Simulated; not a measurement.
# ZrN4H8: single points with varied inputs, part 2 of 2

Gaussian basis; the settings change from run to run. The steps go on from the part before.

### Step 8. wB97M-V/ANO-RCC-VTZP

Options: the search for lower states set to off.

Input file in.yaml:

```yaml
crystal:
  periodic: [false, false, false]
  atoms:
    - {symbol: N, position_ang: [-1.790460, 0.922770, -0.370149]}
    - {symbol: Zr, position_ang: [0.000488, 0.000225, 0.000171]}
    - {symbol: N, position_ang: [-0.267385, -1.520927, 1.345659]}
    - {symbol: N, position_ang: [0.728909, -0.748832, -1.761888]}
    - {symbol: N, position_ang: [1.328463, 1.347035, 0.786649]}
    - {symbol: H, position_ang: [-2.649973, 0.824588, 0.151298]}
    - {symbol: H, position_ang: [-1.972348, 1.498521, -1.181710]}
    - {symbol: H, position_ang: [-0.263763, -2.513317, 1.157164]}
    - {symbol: H, position_ang: [-0.339077, -1.385542, 2.345523]}
    - {symbol: H, position_ang: [0.156484, -1.196835, -2.465328]}
    - {symbol: H, position_ang: [1.669977, -0.667436, -2.119874]}
    - {symbol: H, position_ang: [2.160051, 1.086953, 1.300465]}
    - {symbol: H, position_ang: [1.238635, 2.352808, 0.812029]}
basis:
  gaussian: {orbitals: ANO-RCC-VTZP}
hamiltonian: {xc: {name: wB97M-V}}
scf: {lower_state_search: off}
output: {forces: true}
```

Started as:

```sh
> dft run in.yaml --threads 2 --pin off --events-out ev --progress --plain --max-ram 22528MiB --backend cuda --devices 0, --max-vram 18GiB
```

Output:

```text
Functional definition: wB97M-V
  name "wB97M-V"
  cite "Mardirossian & Head-Gordon, J. Chem. Phys. 144, 214110 (2016) doi:10.1063/1.4952647"
  cite "Becke, J. Chem. Phys. 107, 8554 (1997) doi:10.1063/1.475007"
  cite "Vydrov & Van Voorhis, J. Chem. Phys. 133, 244103 (2010) doi:10.1063/1.3521275"
  # Of w^i u^j: cxij and so on, Table III.
  parameter omega = 0.3/bohr
  parameter cx = 0.15
  parameter cx01 = 1.007
  parameter cx10 = 0.259
  parameter css00 = 0.443
  parameter css04 = -1.437
  parameter css10 = -4.535
  parameter css20 = -3.390
  parameter css43 = 4.278
  parameter cos00 = 1.000
  parameter cos10 = 1.358
  parameter cos20 = 2.924
  parameter cos21 = -8.812
  parameter cos60 = -1.390
  parameter cos61 = 9.142
  parameter b = 6.0
  parameter c = 0.01
  gx(w, u) = 1 - cx + cx01*u + cx10*w
  gss(w, u) = css00 + css04*u^4 + css10*w + css20*w^2 + css43*w^4*u^3
  gos(w, u) = cos00 + cos10*w + (cos20 + cos21*u)*w^2 + (cos60 + cos61*u)*w^6
  exchange = spin_sum(e_x_unif_sr(omega)*gx(b97_w, b97_u_x)) + cx*exact_x_sr(omega) + exact_x_lr(omega)
  correlation = spin_sum(e_c_pw_mod_same_spin*gss(b97_w, b97_u_same))
      + integral(e_c_pw_mod_opposite_spin*gos(b97_w_opposite, b97_u_opposite)) + vv10(b, c)
these checks for a lower state are left out or cut short: stability, starts, cluster_reference, orbital_swaps, neighbouring_geometries, increment
2079 factors; their error is unknown
497 factors; integrals over basis functions are off by at most 1.0e-5 eV
mean field evaluation 1: about -103986.3080 eV, gradient 1.1e2 eV
mean field evaluation 2: about -103979.6934 eV, gradient 1.2e2 eV
mean field evaluation 4: about -104006.6043 eV, gradient 2.9e0 eV
mean field evaluation 8: about -104006.6277 eV, gradient 6.5e-2 eV
mean field evaluation 16: about -104006.6632 eV, gradient 6.0e-3 eV
mean field -104006.66321674 eV, -3822.1743749669 hartree, gradient 5.6e-6 eV, S^2 0.000000; 0 other end points of the search recorded, 0 dependent functions left out
the calculation of the forces begins
reference -104006.66330233 eV, -3822.1743781120 hartree; 38, 38 occupied and 262, 262 virtual orbitals, 2079 factors
Total energy: -104006.66330233 eV, -3822.1743781120 hartree
Relativity: scalar
Atom 0 at    -1.790460     0.922770    -0.370149 Å, force    -0.021556     0.001179    -0.022153 eV/Å
Atom 1 at     0.000488     0.000225     0.000171 Å, force    -0.001703    -0.001903    -0.001288 eV/Å
Atom 2 at    -0.267385    -1.520927     1.345659 Å, force     0.015409    -0.013977     0.025666 eV/Å
Atom 3 at     0.728909    -0.748832    -1.761888 Å, force    -0.003554     0.004426    -0.030263 eV/Å
Atom 4 at     1.328463     1.347035     0.786649 Å, force     0.011671     0.007666     0.028578 eV/Å
Atom 5 at    -2.649973     0.824588     0.151298 Å, force    -0.002266     0.024374    -0.023933 eV/Å
Atom 6 at    -1.972348     1.498521    -1.181710 Å, force    -0.031345     0.000095     0.022458 eV/Å
Atom 7 at    -0.263763    -2.513317     1.157164 Å, force    -0.008696     0.007373     0.031914 eV/Å
Atom 8 at    -0.339077    -1.385542     2.345523 Å, force    -0.005160    -0.036214    -0.008311 eV/Å
Atom 9 at     0.156484    -1.196835    -2.465328 Å, force     0.037347    -0.000990    -0.010760 eV/Å
Atom 10 at     1.669977    -0.667436    -2.119874 Å, force    -0.020462    -0.020925    -0.019536 eV/Å
Atom 11 at     2.160051     1.086953     1.300465 Å, force    -0.000749     0.038167    -0.003396 eV/Å
Atom 12 at     1.238635     2.352808     0.812029 Å, force     0.031065    -0.009269     0.011023 eV/Å
Dipole moment:     0.000854     0.000340     0.000018 e Å
Checks for a lower state left out: stability, starts, cluster_reference, orbital_swaps, neighbouring_geometries, increment
```

Wall time 21 s (1 × H100 (card shared with other runs) with 2 threads of AMD EPYC 7R13, shared host); peak host memory 1.4 GiB.

Largest force 0.039 eV/Å, dipole 0.00 D.

### Step 9. wB97X-V/def2-mTZVP

Options: atoms shaken by 0.03 Å, high accuracy, the search for lower states set to full.

Input file in.yaml:

```yaml
crystal:
  periodic: [false, false, false]
  atoms:
    - {symbol: N, position_ang: [-1.769579, 0.939866, -0.398692]}
    - {symbol: Zr, position_ang: [-0.034277, -0.037995, -0.046098]}
    - {symbol: N, position_ang: [-0.223749, -1.449649, 1.353989]}
    - {symbol: N, position_ang: [0.735831, -0.768467, -1.720066]}
    - {symbol: N, position_ang: [1.394190, 1.345791, 0.759146]}
    - {symbol: H, position_ang: [-2.626917, 0.829374, 0.169155]}
    - {symbol: H, position_ang: [-1.947708, 1.468280, -1.228998]}
    - {symbol: H, position_ang: [-0.251419, -2.492106, 1.180134]}
    - {symbol: H, position_ang: [-0.341420, -1.400102, 2.348070]}
    - {symbol: H, position_ang: [0.129468, -1.207976, -2.458670]}
    - {symbol: H, position_ang: [1.659300, -0.642194, -2.095469]}
    - {symbol: H, position_ang: [2.209198, 1.119405, 1.243008]}
    - {symbol: H, position_ang: [1.151752, 2.346944, 0.830805]}
basis:
  gaussian: {orbitals: def2-mTZVP}
hamiltonian: {xc: {name: wB97X-V}}
accuracy: high
scf: {lower_state_search: full}
output: {forces: true}
```

Started as:

```sh
> dft run in.yaml --threads 2 --pin off --events-out ev --progress --plain --max-ram 22528MiB --backend cpu
```

Output:

```text
Functional definition: wB97X-V
  name "wB97X-V"
  cite "Mardirossian & Head-Gordon, Phys. Chem. Chem. Phys. 16, 9904 (2014) doi:10.1039/C3CP54374A"
  cite "Becke, J. Chem. Phys. 107, 8554 (1997) doi:10.1063/1.475007"
  cite "Vydrov & Van Voorhis, J. Chem. Phys. 133, 244103 (2010) doi:10.1063/1.3521275"
  parameter omega = 0.3/bohr
  parameter cx = 0.167
  parameter cx1 = 0.603
  parameter cx2 = 1.194
  parameter css0 = 0.556
  parameter css1 = -0.257
  parameter cos0 = 1.219
  parameter cos1 = -1.850
  parameter b = 6.0
  parameter c = 0.01
  exchange = spin_sum(e_x_unif_sr(omega)*poly(b97_u_x, 1 - cx, cx1, cx2)) + cx*exact_x_sr(omega) + exact_x_lr(omega)
  correlation = spin_sum(e_c_pw_same_spin*poly(b97_u_same, css0, css1))
      + integral(e_c_pw_opposite_spin*poly(b97_u_opposite, cos0, cos1)) + vv10(b, c)
2777 factors; integrals over basis functions are off by at most 1.7e-8 eV
591 factors; integrals over basis functions are off by at most 1.3e-9 eV
mean field evaluation 1: about -7354.4388 eV, gradient 1.0e2 eV
mean field evaluation 2: about -7354.5070 eV, gradient 1.0e2 eV
mean field evaluation 4: about -7373.1494 eV, gradient 8.9e0 eV
mean field evaluation 8: about -7373.3794 eV, gradient 8.3e-1 eV
mean field evaluation 16: about -7373.3812 eV, gradient 6.2e-4 eV
mean field evaluation 32: about -7291.9498 eV, gradient 1.8e2 eV
mean field evaluation 64: about -7299.5698 eV, gradient 1.3e2 eV
mean field evaluation 96: about -7347.3897 eV, gradient 1.1e2 eV
mean field -7373.38117751 eV, -270.9667604161 hartree, gradient 3.3e-8 eV, S^2 0.000000; 3 other end points of the search recorded, 0 dependent functions left out
the calculation of the forces begins
reference -7373.38117704 eV, -270.9667603991 hartree; 24, 24 occupied and 109, 109 virtual orbitals, 2777 factors
Total energy: -7373.38117704 eV, -270.9667603991 hartree
Atom 0 at    -1.769579     0.939866    -0.398692 Å, force    -1.087547    -0.333352     0.904636 eV/Å
Atom 1 at    -0.034277    -0.037995    -0.046098 Å, force     1.606560     2.223697     1.490073 eV/Å
Atom 2 at    -0.223749    -1.449649     1.353989 Å, force    -0.418767    -3.226498     0.245684 eV/Å
Atom 3 at     0.735831    -0.768467    -1.720066 Å, force    -0.814795    -1.297349    -2.295819 eV/Å
Atom 4 at     1.394190     1.345791     0.759146 Å, force    -3.034242     0.315851    -1.602911 eV/Å
Atom 5 at    -2.626917     0.829374     0.169155 Å, force     0.587695     0.297815    -0.631600 eV/Å
Atom 6 at    -1.947708     1.468280    -1.228998 Å, force    -0.388646     0.399656    -0.483680 eV/Å
Atom 7 at    -0.251419    -2.492106     1.180134 Å, force     0.148610     1.508665    -0.098690 eV/Å
Atom 8 at    -0.341420    -1.400102     2.348070 Å, force    -0.029494     0.541675     0.648502 eV/Å
Atom 9 at     0.129468    -1.207976    -2.458670 Å, force     0.901607     0.531930     0.886781 eV/Å
Atom 10 at     1.659300    -0.642194    -2.095469 Å, force     0.394162     0.001404    -0.181663 eV/Å
Atom 11 at     2.209198     1.119405     1.243008 Å, force     1.624148    -0.216656     1.039028 eV/Å
Atom 12 at     1.151752     2.346944     0.830805 Å, force     0.510708    -0.746838     0.079659 eV/Å
Dipole moment:    -0.194802    -0.166256    -0.105356 e Å
```

Wall time 3 min (2 threads of AMD EPYC 7R13, shared host); peak memory 1 GiB.

Largest force 3.446 eV/Å, dipole 1.33 D.

### Step 10. wB97X-V/def2-SVP

Set apart from the defaults: multiplicity 3, a grid of angular degree 23, high accuracy, the search for lower states set to off.

Input file in.yaml:

```yaml
crystal:
  periodic: [false, false, false]
  atoms:
    - {symbol: N, position_ang: [-1.790460, 0.922770, -0.370149]}
    - {symbol: Zr, position_ang: [0.000488, 0.000225, 0.000171]}
    - {symbol: N, position_ang: [-0.267385, -1.520927, 1.345659]}
    - {symbol: N, position_ang: [0.728909, -0.748832, -1.761888]}
    - {symbol: N, position_ang: [1.328463, 1.347035, 0.786649]}
    - {symbol: H, position_ang: [-2.649973, 0.824588, 0.151298]}
    - {symbol: H, position_ang: [-1.972348, 1.498521, -1.181710]}
    - {symbol: H, position_ang: [-0.263763, -2.513317, 1.157164]}
    - {symbol: H, position_ang: [-0.339077, -1.385542, 2.345523]}
    - {symbol: H, position_ang: [0.156484, -1.196835, -2.465328]}
    - {symbol: H, position_ang: [1.669977, -0.667436, -2.119874]}
    - {symbol: H, position_ang: [2.160051, 1.086953, 1.300465]}
    - {symbol: H, position_ang: [1.238635, 2.352808, 0.812029]}
basis:
  gaussian: {orbitals: def2-SVP, final_grid: {core_spheres: 8, valence_spheres: 7, degree: 23}}
magnetization: {spin_polarized: true, initial_magnetization: 2}
hamiltonian: {xc: {name: wB97X-V}}
accuracy: high
scf: {lower_state_search: off}
output: {forces: true}
```

Launched as before.

Output:

```text
Functional definition: wB97X-V
  name "wB97X-V"
  cite "Mardirossian & Head-Gordon, Phys. Chem. Chem. Phys. 16, 9904 (2014) doi:10.1039/C3CP54374A"
  cite "Becke, J. Chem. Phys. 107, 8554 (1997) doi:10.1063/1.475007"
  cite "Vydrov & Van Voorhis, J. Chem. Phys. 133, 244103 (2010) doi:10.1063/1.3521275"
  parameter omega = 0.3/bohr
  parameter cx = 0.167
  parameter cx1 = 0.603
  parameter cx2 = 1.194
  parameter css0 = 0.556
  parameter css1 = -0.257
  parameter cos0 = 1.219
  parameter cos1 = -1.850
  parameter b = 6.0
  parameter c = 0.01
  exchange = spin_sum(e_x_unif_sr(omega)*poly(b97_u_x, 1 - cx, cx1, cx2)) + cx*exact_x_sr(omega) + exact_x_lr(omega)
  correlation = spin_sum(e_c_pw_same_spin*poly(b97_u_same, css0, css1))
      + integral(e_c_pw_opposite_spin*poly(b97_u_opposite, cos0, cos1)) + vv10(b, c)
these checks for a lower state are left out or cut short: stability, starts, cluster_reference, orbital_swaps, neighbouring_geometries, increment
3111 factors; integrals over basis functions are off by at most 1.8e-8 eV
542 factors; integrals over basis functions are off by at most 2.0e-9 eV
mean field evaluation 1: about -7347.5223 eV, gradient 5.5e1 eV
mean field evaluation 2: about -7344.7493 eV, gradient 6.2e1 eV
mean field evaluation 4: about -7360.9781 eV, gradient 2.2e0 eV
mean field evaluation 8: about -7361.2711 eV, gradient 5.3e-1 eV
mean field evaluation 16: about -7361.4532 eV, gradient 2.5e0 eV
mean field evaluation 32: about -7361.6688 eV, gradient 1.8e-5 eV
mean field -7361.66883744 eV, -270.5363398576 hartree, gradient 8.9e-8 eV, S^2 2.013861; 0 other end points of the search recorded, 0 dependent functions left out
the calculation of the forces begins
reference -7361.66883737 eV, -270.5363398550 hartree; 25, 23 occupied and 102, 104 virtual orbitals, 3111 factors
Total energy: -7361.66883737 eV, -270.5363398550 hartree
Atom 0 at    -1.790460     0.922770    -0.370149 Å, force    -0.242648     0.240850    -0.912904 eV/Å
Atom 1 at     0.000488     0.000225     0.000171 Å, force    -1.326276     0.640122     3.081275 eV/Å
Atom 2 at    -0.267385    -1.520927     1.345659 Å, force     0.189178     0.000546     0.412022 eV/Å
Atom 3 at     0.728909    -0.748832    -1.761888 Å, force     0.203006    -0.802078    -2.533748 eV/Å
Atom 4 at     1.328463     1.347035     0.786649 Å, force     0.711563    -0.024936     0.163488 eV/Å
Atom 5 at    -2.649973     0.824588     0.151298 Å, force    -0.537657    -0.153646     0.146940 eV/Å
Atom 6 at    -1.972348     1.498521    -1.181710 Å, force    -0.308129     0.628657    -0.079930 eV/Å
Atom 7 at    -0.263763    -2.513317     1.157164 Å, force     0.047890    -0.418472     0.003523 eV/Å
Atom 8 at    -0.339077    -1.385542     2.345523 Å, force    -0.194138    -0.137639     0.487196 eV/Å
Atom 9 at     0.156484    -1.196835    -2.465328 Å, force     0.022057    -0.674206    -0.519388 eV/Å
Atom 10 at     1.669977    -0.667436    -2.119874 Å, force     0.969581     0.152377    -0.577010 eV/Å
Atom 11 at     2.160051     1.086953     1.300465 Å, force     0.562894     0.155971     0.121470 eV/Å
Atom 12 at     1.238635     2.352808     0.812029 Å, force    -0.097322     0.392456     0.207067 eV/Å
Dipole moment:     0.180502    -0.187432    -0.745481 e Å
Checks for a lower state left out: stability, starts, cluster_reference, orbital_swaps, neighbouring_geometries, increment
```

It took 62 s on 2 threads of AMD EPYC 7R13, shared host; peak memory 0.79 GiB.

Largest force 3.415 eV/Å, dipole 3.79 D, ⟨S²⟩ 2.014.

### Step 11. The runs in one table

```tsv
level	charge	multiplicity	geometry	functions	energy (eV)	time
B2GP-PLYP/STO-3G	0	1	shaken	55	-101321.729	7 s
wB97/cc-pVTZ-DK	0	1	relaxed	309	-104023.367	12 s
B3LYP5/def2-TZVPD	-1	2	shaken	260	-7361.045	89 s
CAM-B3LYP/def2-mTZVPP	0	1	relaxed	169	-7373.844	22 s
PBE/STO-3G	0	1	relaxed	55	-101367.196	2.9 s
B2GP-PLYP/STO-3G	0	1	relaxed, point charge	55	-101362.493	13 s
wB97M-V/ANO-RCC-VTZP	0	1	relaxed	300	-104006.663	21 s
wB97X-V/def2-mTZVP	0	1	shaken	133	-7373.381	3 min
wB97X-V/def2-SVP	0	3	relaxed	127	-7361.669	62 s
```

### Step 12. Outcome

What follows sums up all 2 parts.

| quantity | value |
| --- | --- |
| runs | 9 |
| quickest | PBE/STO-3G, 2.9 s |
| slowest | wB97X-V/def2-mTZVP, 3 min |
| spread of total energies, same state and geometry | 96649.5 eV |
| dipole, same state and geometry | 0.00 to 0.01 D |

What this shows: wB97X-V/def2-mTZVP took 61 times as long as PBE/STO-3G. The jobs differ in tasks and options as well as level. Total energies at one charge and spin differ by 96650 eV between levels, so only differences within one level mean anything. Some of these runs are scalar-relativistic and others not, which shifts the totals of all-electron atoms past neon by eV; core potentials, where a basis has them, take the core out of the total altogether. At the PBE0-D4/def2-TZVP geometry and in the same state, runs without warnings or point charges leave forces up to 0.29 eV/Å (CAM-B3LYP/def2-mTZVPP), against 193.5 eV/Å where the atoms were moved.
